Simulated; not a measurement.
# InO₂ (quartet): correlated methods under varied settings at a displaced geometry (v1)

Aim: run InO₂ (quartet) at one geometry under a spread of methods and options, and see what each costs and gives.

Program: an electronic-structure code, Gaussian basis. Level of theory: the settings change from run to run. These are calculated values, not measurements.

49 further runs of the same task are left out: 12 for a known fault of the program, 20 that didn't finish, 17 set aside as unsound or not needed.

### 1 The system

The geometry is a PBE0/def2-TZVP stationary point (not a proven minimum) with its atoms shifted at random (size 0.040 Å). No spin-orbit coupling is included. Elements past krypton take def2 core potentials.

3 atoms, charge 0, spin multiplicity 4.

Atoms are counted from 1 here; the program's logs count them from 0.

Bond lengths: In1–O2 2.055 Å, In1–O3 2.036 Å. Angles: O2–In1–O3 111.3°.

### 2 HF/def2-SVP

Contents of in.yaml:

```yaml
crystal:
  periodic: [false, false, false]
  atoms:
    - {symbol: In, position_ang: [-0.005045, -0.251331, 0.007075]}
    - {symbol: O, position_ang: [-0.005878, 0.872171, -1.713799]}
    - {symbol: O, position_ang: [0.042086, 0.931481, 1.663029]}
basis:
  gaussian: {orbitals: def2-SVP, point_charges: [{charge: -0.50, position_ang: [3.312, 0.541, -0.604]}]}
magnetization: {spin_polarized: true, initial_magnetization: 3}
hamiltonian: {xc: hf}
output: {orbitals: {seedname: orbitals}}
```

Launch:

```sh
dft run in.yaml --threads 1 --pin off --events-out ev --progress --plain --max-ram 2393MiB
```

The program printed (excerpt; [...] marks lines left out):

```text
Functional definition: HF
  name "HF"
  cite "Fock, Z. Phys. 61, 126 (1930) doi:10.1007/BF01340294"
  parent pbe
[...]
591 factors; integrals over basis functions are off by at most 2.4e-4 eV
[...]
mean field -9217.01107161 eV, -338.7189093670 hartree, gradient 3.1e-6 eV, S^2 3.795997; 5 other end points of the search recorded, 0 dependent functions left out
reference -9217.01107161 eV, -338.7189093670 hartree; 20, 17 occupied and 34, 37 virtual orbitals, 591 factors
Total energy: -9217.01107161 eV, -338.7189093670 hartree
```

It took 7.5 s on 1 thread of Arm Neoverse V1, shared host.

From the report: ⟨S²⟩ of the determinant 3.796 (pure quartet: 3.75).

### 3 CCSD/def2-SVP

Contents of in.yaml:

```yaml
crystal:
  periodic: [false, false, false]
  atoms:
    - {symbol: In, position_ang: [-0.005045, -0.251331, 0.007075]}
    - {symbol: O, position_ang: [-0.005878, 0.872171, -1.713799]}
    - {symbol: O, position_ang: [0.042086, 0.931481, 1.663029]}
basis:
  gaussian: {orbitals: def2-SVP}
magnetization: {spin_polarized: true, initial_magnetization: 3}
hamiltonian: {xc: {name: PBE}}
correlation: {method: ccsd, electrons: outside_noble_gas}
```

The command is unchanged.

The program printed (excerpt; [...] marks lines left out):

```text
Functional definition: PBE
  name "PBE"
  cite "Perdew, Burke & Ernzerhof, Phys. Rev. Lett. 77, 3865 (1996) doi:10.1103/PhysRevLett.77.3865"
  parent pbe
[...]
591 factors; integrals over basis functions are off by at most 2.4e-4 eV
[...]
mean field -9255.62995620 eV, -340.1381271992 hartree, gradient 1.3e-6 eV, S^2 3.766131; 16 other end points of the search recorded, 0 dependent functions left out
11 core orbitals not correlated, not the lowest: weight in the atoms' cores, before any rotation towards them, 0.701 or more for the frozen orbitals, at most 0.251 for the correlated occupied ones
reference -9213.46206645 eV, -338.5884858332 hartree; 9, 6 occupied and 34, 37 virtual orbitals, 591 factors
second order -11.52177189 eV of doubles, -1.84182942 eV of singles
cycle   1  -9.86630012 eV  change     3.6e0 eV  update   3.7e-1
[...]
cycle  45  -12.25046047 eV  change    1.3e-5 eV  update   2.3e-6
Total energy: -9225.71252692 eV, -339.0386819517 hartree
```

It took 37 s on 1 thread of Arm Neoverse V1, shared host.

From the report: ⟨S²⟩ of the determinant 3.766 (pure quartet: 3.75); correlation -12.2505 eV; T1 0.203; largest double amplitude 0.03. The orbitals are Kohn-Sham ones, so correlation energy and T1 don't compare with those on Hartree-Fock orbitals.

### 4 BCCD(T) on UHF/def2-SVP

in.yaml, as its differences from that of step 3:

```diff
@@ -9,3 +9,4 @@
 magnetization: {spin_polarized: true, initial_magnetization: 3}
-hamiltonian: {xc: {name: PBE}}
-correlation: {method: ccsd, electrons: outside_noble_gas}
+hamiltonian: {pseudopotentials: {relativity: scalar}}
+correlation: {method: bccd_t, electrons: outside_noble_gas, diis_vectors: 4}
+accuracy: high
```

The command is unchanged.

The program printed (excerpt; [...] marks lines left out):

```text
Functional definition: HF
  name "HF"
  cite "Fock, Z. Phys. 61, 126 (1930) doi:10.1007/BF01340294"
  parent pbe
[...]
1171 factors; integrals over basis functions are off by at most 2.8e-9 eV
[...]
mean field -9219.40997387 eV, -338.8070673992 hartree, gradient 1.2e-8 eV, S^2 3.798949; 22 other end points of the search recorded, 0 dependent functions left out
determinant -9219.40997387 eV, -338.8070673992 hartree, with singles and doubles -9228.75706041 eV, -339.1505664940 hartree
determinant -9219.33656676 eV, -338.8043697375 hartree, with singles and doubles -9228.69746343 eV, -339.1483763451 hartree
determinant -9219.33229677 eV, -338.8042128185 hartree, with singles and doubles -9228.69353656 eV, -339.1482320356 hartree
determinant -9219.20964081 eV, -338.7997052950 hartree, with singles and doubles -9228.54069999 eV, -339.1426153952 hartree
[...]
determinant -9219.33656676 eV, -338.8043697375 hartree, with singles and doubles -9228.70246600 eV, -339.1485601864 hartree
determinant -9219.33229677 eV, -338.8042128185 hartree, with singles and doubles -9228.69841831 eV, -339.1484114365 hartree
determinant -9219.20964081 eV, -338.7997052950 hartree, with singles and doubles -9228.54365644 eV, -339.1427240428 hartree
11 core orbitals not correlated, not the lowest: weight in the atoms' cores, before any rotation towards them, 0.543 or more for the frozen orbitals, at most 0.440 for the correlated occupied ones
reference -9219.40997387 eV, -338.8070673992 hartree; 9, 6 occupied and 34, 37 virtual orbitals, 1171 factors
second order -8.62430832 eV of doubles, -0.00000000 eV of singles
cycle   1  -9.30614642 eV  change    4.5e-2 eV  update   1.5e-2
[...]
cycle  34  -9.31011631 eV  change  -5.2e-10 eV  update   1.7e-9
perturbative correction -0.25441473 eV, -0.0093495689 hartree
Total energy: -9228.97450491 eV, -339.1585574319 hartree
Relativity: scalar
```

Wall time 62 s (1 thread of Arm Neoverse V1, shared host); peak memory 0.27 GiB.

From the report: ⟨S²⟩ of the determinant 3.799 (pure quartet: 3.75); correlation -9.5645 eV; largest double amplitude 0.03.

### 5 BCCD(T) on UHF/def2-SVP

in.yaml, as its differences from that of step 4:

```diff
@@ -7,6 +7,4 @@
 basis:
-  gaussian: {orbitals: def2-SVP}
+  gaussian: {orbitals: def2-SVP, point_charges: [{charge: -0.50, position_ang: [3.507, 0.137, 0.199]}]}
 magnetization: {spin_polarized: true, initial_magnetization: 3}
-hamiltonian: {pseudopotentials: {relativity: scalar}}
 correlation: {method: bccd_t, electrons: outside_noble_gas, diis_vectors: 4}
-accuracy: high
```

Launched as before.

The program printed (excerpt; [...] marks lines left out):

```text
Functional definition: HF
  name "HF"
  cite "Fock, Z. Phys. 61, 126 (1930) doi:10.1007/BF01340294"
  parent pbe
[...]
591 factors; integrals over basis functions are off by at most 2.4e-4 eV
[...]
mean field -9217.04312474 eV, -338.7200872981 hartree, gradient 1.3e-8 eV, S^2 3.794914; 21 other end points of the search recorded, 0 dependent functions left out
determinant -9217.04312474 eV, -338.7200872981 hartree, with singles and doubles -9226.34613408 eV, -339.0619665856 hartree
determinant -9217.00451233 eV, -338.7186683182 hartree, with singles and doubles -9226.32301802 eV, -339.0611170860 hartree
determinant -9216.92828041 eV, -338.7158668466 hartree, with singles and doubles -9226.22316885 eV, -339.0574476964 hartree
determinant -9214.55420883 eV, -338.6286213252 hartree, with singles and doubles -9224.80070462 eV, -339.0051731002 hartree
[...]
determinant -9217.04312474 eV, -338.7200872981 hartree, with singles and doubles -9226.35073541 eV, -339.0621356810 hartree
determinant -9217.00451233 eV, -338.7186683182 hartree, with singles and doubles -9226.32836218 eV, -339.0613134802 hartree
determinant -9216.92828041 eV, -338.7158668466 hartree, with singles and doubles -9226.22598812 eV, -339.0575513027 hartree
11 core orbitals not correlated, not the lowest: weight in the atoms' cores, before any rotation towards them, 0.534 or more for the frozen orbitals, at most 0.455 for the correlated occupied ones
reference -9217.04312474 eV, -338.7200872981 hartree; 9, 6 occupied and 34, 37 virtual orbitals, 591 factors
second order -8.58865962 eV of doubles, -0.00000000 eV of singles
cycle   1  -9.26952503 eV  change    3.8e-2 eV  update   1.6e-2
[...]
cycle  41  -9.27018411 eV  change    1.7e-5 eV  update   7.4e-6
perturbative correction -0.24284723 eV, -0.0089244711 hartree
Total energy: -9226.55615609 eV, -339.0696847519 hartree
```

Run time: 77 s. Hardware: 1 thread of Arm Neoverse V1, shared host.

From the report: ⟨S²⟩ of the determinant 3.795 (pure quartet: 3.75); correlation -9.5130 eV; largest double amplitude 0.03.

### 6 BCCD on ROHF/def2-SVP

Contents of in.yaml:

```yaml
crystal:
  periodic: [false, false, false]
  atoms:
    - {symbol: In, position_ang: [-0.005045, -0.251331, 0.007075]}
    - {symbol: O, position_ang: [-0.005878, 0.872171, -1.713799]}
    - {symbol: O, position_ang: [0.042086, 0.931481, 1.663029]}
basis:
  gaussian: {orbitals: def2-SVP}
magnetization: {spin_polarized: false, initial_magnetization: 3}
correlation: {method: bccd, electrons: outside_noble_gas}
output: {forces: true}
```

Same command.

The program printed (excerpt; [...] marks lines left out):

```text
Functional definition: HF
  name "HF"
  cite "Fock, Z. Phys. 61, 126 (1930) doi:10.1007/BF01340294"
  parent pbe
[...]
591 factors; integrals over basis functions are off by at most 2.4e-4 eV
[...]
mean field -9216.38717527 eV, -338.6959815998 hartree, gradient 1.9e-6 eV, S^2 3.750000; 17 other end points of the search recorded, 0 dependent functions left out
[...]
determinant -9216.38717527 eV, -338.6959815998 hartree, with singles and doubles -9226.05368796 eV, -339.0512193886 hartree
determinant -9216.30560770 eV, -338.6929840465 hartree, with singles and doubles -9225.99275236 eV, -339.0489800467 hartree
determinant -9216.30198595 eV, -338.6928509498 hartree, with singles and doubles -9225.98887564 eV, -339.0488375797 hartree
determinant -9216.17541530 eV, -338.6881995641 hartree, with singles and doubles -9225.83578603 eV, -339.0432116406 hartree
[...]
11 core orbitals not correlated, not the lowest: weight in the atoms' cores, before any rotation towards them, 0.571 or more for the frozen orbitals, at most 0.410 for the correlated occupied ones
reference -9216.38717527 eV, -338.6959815998 hartree; 9, 6 occupied and 34, 37 virtual orbitals, 591 factors
second order -8.79192339 eV of doubles, -0.17809778 eV of singles
cycle   1  -9.63819000 eV  change    3.4e-2 eV  update   2.0e-2
[...]
cycle  31  -9.64210079 eV  change   -1.2e-8 eV  update   2.8e-8
[...]
the multipliers restart with 30 DIIS vectors
[...]
Total energy: -9226.02927607 eV, -339.0503222682 hartree
Atom 0 at    -0.005045    -0.251331     0.007075 Å, force    -0.015830    -0.597176    -0.260720 eV/Å
Atom 1 at    -0.005878     0.872171    -1.713799 Å, force    -0.000415     0.195912    -0.319547 eV/Å
Atom 2 at     0.042086     0.931481     1.663029 Å, force     0.016245     0.401264     0.580267 eV/Å
Dipole moment:    -0.012729    -0.638055     0.023699 e Å
```

It took 1.7 min on 1 thread of Arm Neoverse V1, shared host; peak memory 0.29 GiB.

From the report: correlation -9.6421 eV; largest double amplitude 0.03.

### 7 CCSD(T) on UHF/def2-SVP

in.yaml, as its differences from that of step 6:

```diff
@@ -8,4 +8,5 @@
   gaussian: {orbitals: def2-SVP}
-magnetization: {spin_polarized: false, initial_magnetization: 3}
-correlation: {method: bccd, electrons: outside_noble_gas}
+magnetization: {spin_polarized: true, initial_magnetization: 3}
+hamiltonian: {pseudopotentials: {relativity: scalar}}
+correlation: {method: ccsd_t, electrons: outside_noble_gas}
 output: {forces: true}
```

Same command.

The program printed (excerpt; [...] marks lines left out):

```text
Functional definition: HF
  name "HF"
  cite "Fock, Z. Phys. 61, 126 (1930) doi:10.1007/BF01340294"
  parent pbe
[...]
591 factors; integrals over basis functions are off by at most 2.4e-4 eV
[...]
mean field -9219.40960531 eV, -338.8070538548 hartree, gradient 2.1e-6 eV, S^2 3.798950; 23 other end points of the search recorded, 0 dependent functions left out
determinant -9219.40960531 eV, -338.8070538548 hartree, with singles and doubles -9228.75667134 eV, -339.1505521956 hartree
determinant -9219.33619854 eV, -338.8043562059 hartree, with singles and doubles -9228.69707482 eV, -339.1483620640 hartree
determinant -9219.33192834 eV, -338.8041992788 hartree, with singles and doubles -9228.69314683 eV, -339.1482177130 hartree
determinant -9219.20927293 eV, -338.7996917756 hartree, with singles and doubles -9228.54031090 eV, -339.1426010962 hartree
[...]
11 core orbitals not correlated, not the lowest: weight in the atoms' cores, before any rotation towards them, 0.543 or more for the frozen orbitals, at most 0.440 for the correlated occupied ones
reference -9219.40960531 eV, -338.8070538548 hartree; 9, 6 occupied and 34, 37 virtual orbitals, 591 factors
second order -8.62427000 eV of doubles, -0.00000000 eV of singles
cycle   1  -9.35103797 eV  change    4.8e-6 eV  update   6.2e-6
[...]
cycle  15  -9.35103686 eV  change   -1.1e-8 eV  update   2.3e-8
perturbative correction -0.21186366 eV, -0.0077858461 hartree
[...]
the multipliers restart with 30 DIIS vectors
Total energy: -9228.97250583 eV, -339.1584839671 hartree
Relativity: scalar
Atom 0 at    -0.005045    -0.251331     0.007075 Å, force    -0.018526    -0.730717    -0.258013 eV/Å
Atom 1 at    -0.005878     0.872171    -1.713799 Å, force    -0.000287     0.260824    -0.406248 eV/Å
Atom 2 at     0.042086     0.931481     1.663029 Å, force     0.018812     0.469893     0.664261 eV/Å
Dipole moment:    -0.011933    -0.598245     0.022372 e Å
```

It took 89 s on 1 thread of Arm Neoverse V1, shared host.

From the report: ⟨S²⟩ of the determinant 3.799 (pure quartet: 3.75); correlation -9.5629 eV; T1 0.024; largest double amplitude 0.03.

### 8 All runs side by side

Where basis and cores are those of an earlier UCCSDT(Q)/def2-SVP run (-9226.3637 eV), and the state is the same kind, the miss against it is given.

```
                                          level         correlated  functions  energy (eV)  from UCCSDT(Q) (meV)     time
            HF/def2-SVP (beside a point charge)                            54   -9217.0111                          7.5 s
                CCSD/def2-SVP (on PBE orbitals)  outside noble gas         54   -9225.7125                 651.2     37 s
       BCCD(T) on UHF/def2-SVP (relativity set)  outside noble gas         54   -9228.9745                           62 s
BCCD(T) on UHF/def2-SVP (beside a point charge)  outside noble gas         54   -9226.5562                           77 s
                          BCCD on ROHF/def2-SVP  outside noble gas         54   -9226.0293                 334.4  1.7 min
       CCSD(T) on UHF/def2-SVP (relativity set)  outside noble gas         54   -9228.9725                           89 s
```

### 9 Outcome

| quantity | value |
| --- | --- |
| runs | 6 |
| quickest | HF/def2-SVP (beside a point charge), 7.5 s |
| slowest | BCCD on ROHF/def2-SVP, 1.7 min |

In words: Total energies in different bases, with other cores or another treatment of relativity can't be set against each other. BCCD on ROHF/def2-SVP took 13 times as long as HF/def2-SVP (beside a point charge); the jobs differ in more than the method. Among the correlated runs with a miss given, it spans +334 to +651 meV. Cores frozen from Kohn-Sham orbitals shift the total energy.
